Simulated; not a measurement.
# Al2C: what a guessed cell relaxes into

The task: take a trial cell of Al2C to zero force and stress.

Program: an electronic-structure code. Level of theory: DFT PBE, scalar-relativistic, plane waves, PAW. These are calculated values, not measurements.

### 1 The starting structure

The structure is trigonal, space group P-3m1 (No. 164). Conventional cell: a = 4.102 Å, b = 4.102 Å, c = 5.067 Å, α = 90.00°, β = 90.00°, γ = 120.00°. Al (site symmetry 3m) is surrounded by 5 C at 2.47 to 2.54 Å and 3 Al at 2.54 Å. Al (site symmetry -3m) has 8 Al at 2.53 to 2.54 Å and 6 C at 2.87 Å as nearest neighbours. Al (site symmetry -3m) has 8 Al at 2.53 to 2.87 Å and 6 C at 2.54 Å as nearest neighbours. C (site symmetry 3m) has 11 Al at 2.47 to 2.87 Å as nearest neighbours.

Structure file:

```cif
data_structure
_symmetry_space_group_name_H-M 'P 1'
_symmetry_Int_Tables_number 1
_cell_length_a 4.1021
_cell_length_b 4.1021
_cell_length_c 5.0672
_cell_angle_alpha 90.000
_cell_angle_beta 90.000
_cell_angle_gamma 120.000
_cell_volume 73.84
loop_
_atom_site_label
_atom_site_type_symbol
_atom_site_fract_x
_atom_site_fract_y
_atom_site_fract_z
_atom_site_occupancy
Al1 Al 0.33333 0.66667 0.67907 1
Al2 Al 0.66667 0.33333 0.32093 1
Al3 Al 0.00000 0.00000 0.50000 1
Al4 Al 0.00000 0.00000 0.00000 1
C1 C 0.66667 0.33333 0.81882 1
C2 C 0.33333 0.66667 0.18118 1
```

Recipe of the guess: species swapped into a database cell of Fe2Si (P-3m1, No. 164), with Al on the Fe sites and C on the Si sites. The dimensions are guesses.

### 2 Probe: one point on a coarse mesh

Input file input.yaml:

```yaml
crystal:
  lattice:
    - [4.10213225, 0.0, 0.0]
    - [-2.05106613, 3.55255074, 0.0]
    - [0.0, 0.0, 5.06720402]
  atoms:
    - { symbol: Al, position: [0.33333333, 0.66666667, 0.67907208] }
    - { symbol: Al, position: [0.66666667, 0.33333333, 0.32092792] }
    - { symbol: Al, position: [0.0, 0.0, 0.5] }
    - { symbol: Al, position: [0.0, 0.0, 0.0] }
    - { symbol: C, position: [0.66666667, 0.33333333, 0.81881696] }
    - { symbol: C, position: [0.33333333, 0.66666667, 0.18118304] }
basis:
  ecutwfc: 420
kpoints:
  mp_grid: { grid: [6, 6, 4] }
hamiltonian:
  xc: pbe
scf:
  occupations: { method: gaussian, width: 0.1 }
  lower_state_search: "off"
output:
  forces: true
  stress: true
  eigenvalues: true
```

Run with:

```console
> dft run input.yaml --threads 1 --pin off --max-ram 2560MiB --backend cpu --events-out ev --progress --plain --runs-dir out
```

Log, shortened:

```text
Warning: RAYON_NUM_THREADS=1 ignored (pool sized by the plan → 1); use --threads N
[...]
Pseudopotentials: kind: paw
Pseudopotential: Al, paw, valence charge 3, recommended cutoff 420 eV (normal), Al.paw
Pseudopotential: C, paw, valence charge 4, recommended cutoff 420 eV (normal), C.paw
Functional definition: PBE
[...]
Crystal: 6 atoms, lattice volume = 73.845 Å³
Basis set: ecut = 420 eV, 1409 PW (Γ), exchange–correlation on 60×60×72 points (8 copies of the dense FFT grid, shifted against one another)
Bands: 16, of which v1, the nominal top of the filled ones, is band 10 counted from 1 (9 counted from 0)
Symmetry: 12 space group operations
Space group: P-3m1 (ITA 164), of the structure as read, at distance tolerance 4.2e-5 Å
[...]
--- Forces (eV/Å), atoms counted from 1 ---
  atom   1  Al     0.00000000     0.00000000     1.52025742
  atom   2  Al    -0.00000000     0.00000000    -1.52025742
  atom   3  Al    -0.00000000    -0.00000000     0.00000000
  atom   4  Al     0.00000000     0.00000000     0.00000000
  atom   5  C     -0.00000000     0.00000000    -1.24847218
  atom   6  C      0.00000000    -0.00000000     1.24847218
[...]
--- Stress (GPa, compression-positive) ---
        5.018244       0.000000      -0.000000
        0.000000       5.018244       0.000000
       -0.000000       0.000000       1.365916
  P = ⅓ Tr σ = 3.8008 GPa (38.008 kbar)
--- Band table (eV; the first three rows and the last of 24) ---
  k-point 0: bands = ["-4.5801", "-0.8086", "1.5796", "5.6494", "5.7262", "5.7262", "6.3002", "6.5206", "6.5206", "9.1406", "9.7969", "9.7969", "11.1268", "11.3695", "11.3695", "13.2155"]
[...]
```

Run time: 2 s. Hardware: 1 thread of Intel Xeon at 2.70GHz, shared host; peak memory 0.34 GiB.

Read-out: pressure 3.8 GPa, largest force 1.52 eV/Å, gap on this mesh none (metal). A cheap, loose relaxation comes first.

### 3 Spin check on a coarse mesh

input.yaml: that of step 2 with these lines changed.

```diff
@@ -10,4 +10,4 @@
     - { symbol: Al, position: [0.0, 0.0, 0.0] }
-    - { symbol: C, position: [0.66666667, 0.33333333, 0.81881696] }
-    - { symbol: C, position: [0.33333333, 0.66666667, 0.18118304] }
+    - { symbol: C, position: [0.66666667, 0.33333333, 0.81881696], spin: 1.0 }
+    - { symbol: C, position: [0.33333333, 0.66666667, 0.18118304], spin: 1.0 }
 basis:
@@ -25 +25,4 @@
   eigenvalues: true
+  populations: true
+magnetization:
+  spin_polarized: true
```

Run with:

```console
> dft run input.yaml --threads 1 --pin off --max-ram 2560MiB --backend cpu --events-out ev --progress --plain --runs-dir out
```

Log, shortened:

```text
[...]
SCF converged after 16 iterations
Magnetization: -0.0000 μB (10.0000 up, 10.0000 down)
Absolute magnetization: 0.0000 μB (∫|ρ↑−ρ↓|, with the PAW one-centre terms)
Spin contamination: 0.0000 ħ² per cell (⟨S²⟩ above its minimum at these occupations)
[...]
--- Löwdin populations: 6 sites ---
  site symbol       q [e]    m [muB]
     0     Al      2.5490     0.0000
     1     Al      2.5490     0.0000
     2     Al      2.9094    -0.0000
     3     Al      2.4752     0.0000
     4      C      4.6296    -0.0000
     5      C      4.6296    -0.0000
  spilling = 0.012912 (of n_electrons = 20.000000)
```

Wall time 10 s (1 thread of Intel Xeon at 2.70GHz, shared host); peak memory 0.37 GiB.

By site:

| atom | Löwdin electrons |
| --- | --- |
| Al1 | 2.55 |
| Al2 | 2.55 |
| Al3 | 2.91 |
| Al4 | 2.48 |
| C5 | 4.63 |
| C6 | 4.63 |

The Löwdin counts miss 0.26 of the 20 electrons, which the atomic orbitals do not span, so they are no charges.

The same cell is solved with trial moments on C. The largest site moment that stays is 0.00 μB and the cell's total 0.00 μB. The workflow keeps spin only above 0.25 μB on a site, so the next run goes without spin.

(Continued in part 2 of 3.)
